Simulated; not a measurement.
## MoRu: convergence with xc grid

Input of the first run (xc grid 1); the others differ in this setting and in those tied to it:

input.yaml

```yaml
crystal:
  lattice:
    - [2.777414796, 0.0, 0.0]
    - [-1.388707398, 2.4053117702, 0.0]
    - [0.0, 0.0, 4.463707]
  atoms:
    - { symbol: Ru, position: [0.3333333333, 0.6666666667, 0.5] }
    - { symbol: Mo, position: [0.6666666667, 0.3333333333, 0.0] }
hamiltonian:
  xc: pbe
  pseudopotentials: { kind: paw }
kpoints:
  mp_grid: { grid: [9, 9, 5] }
scf:
  occupations: { method: fermi_dirac, width: 0.1 }
output:
  forces: true
  stress: true
  eigenvalues: true
basis:
  xc_grid: 1
```

Potentials or basis: built-in PAW.

Command:

```console
$ dft run input.yaml --threads 2 --pin off --max-ram 5632MiB --backend cpu --events-out ev --progress --plain --runs-dir out
```

The cell comes from a database or a generator and needn't be the stable form of this composition.

Hardware: 2 threads of Arm Neoverse V2 (shared host).

```tsv
xc grid	energy less the tightest run, at zero smearing (meV/atom)	SCF cycles	CPU time (s)	peak memory (GiB)
1	0.00	6	1.6	0.29
2	0.00	6	1.7	0.29
3	0.00	6	1.7	0.3
4	0.00	6	1.7	0.32
5	0.00	6	1.8	0.35
```

Against the tightest run, the energy stays within 1 meV/atom from 1 on. The tightest run that finished is the yardstick and may itself not be fully converged.
